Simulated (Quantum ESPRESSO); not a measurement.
TeAs, 2 atoms in the cell. It takes space group Fm-3m (No. 225, cubic). Conventional cell: a = 5.935 Å, b = 5.935 Å, c = 5.935 Å, α = 90.00°, β = 90.00°, γ = 90.00°. Around Te (site symmetry m-3m) lie 6 As at 2.97 Å. As (site symmetry m-3m) has 6 Te at 2.97 Å as nearest neighbours. The cell comes from a database or a generator and needn't be the stable form of this composition.

* Program: Quantum ESPRESSO 7.5
* Task: phonons
* Functional: PBEsol
* Potentials or basis: PseudoDojo 0.4.1 SR PBEsol standard
* Cutoff: 1143 eV
* Density cutoff: 4572 eV
* k mesh: 8 × 8 × 8
* Occupations: cold, width 0.2 eV
* Spin: no spin polarisation
* Target pressure: 5 GPa
* Mixing beta: 0.5
* Most SCF iterations: 120
* SCF threshold: 4e-10 Ry

Potentials or basis: PseudoDojo 0.4.1 SR PBEsol standard.

The run is started by

```console
$ OMP_NUM_THREADS=1 mpirun -n 4 pw.x -nk 4 -in pw.in > pw.out
$ OMP_NUM_THREADS=1 mpirun -n 4 pw.x -nk 4 -in relax.in > relax.out
$ OMP_NUM_THREADS=1 mpirun -n 4 pw.x -nk 4 -in scf2.in > scf2.out
$ OMP_NUM_THREADS=1 mpirun -n 4 ph.x -nk 4 -in ph.in > ph.out
$ OMP_NUM_THREADS=1 mpirun -n 1 dynmat.x -in dynmat.in > dynmat.out
```

Hardware: 4 MPI ranks on Intel(R) Xeon(R) Platinum 8259CL CPU @ 2.50GHz (Skylake/Cascade Lake) (shared host).

How long does it take, and how much memory?

Run time: 6.6 min on 4 MPI ranks on Intel(R) Xeon(R) Platinum 8259CL CPU @ 2.50GHz (Skylake/Cascade Lake), on a shared host, peak memory 0.48 GiB a rank. Counts: scf iterations 52, k pools 4, bands 23, ion steps 5, k points 29, g dense 36661.
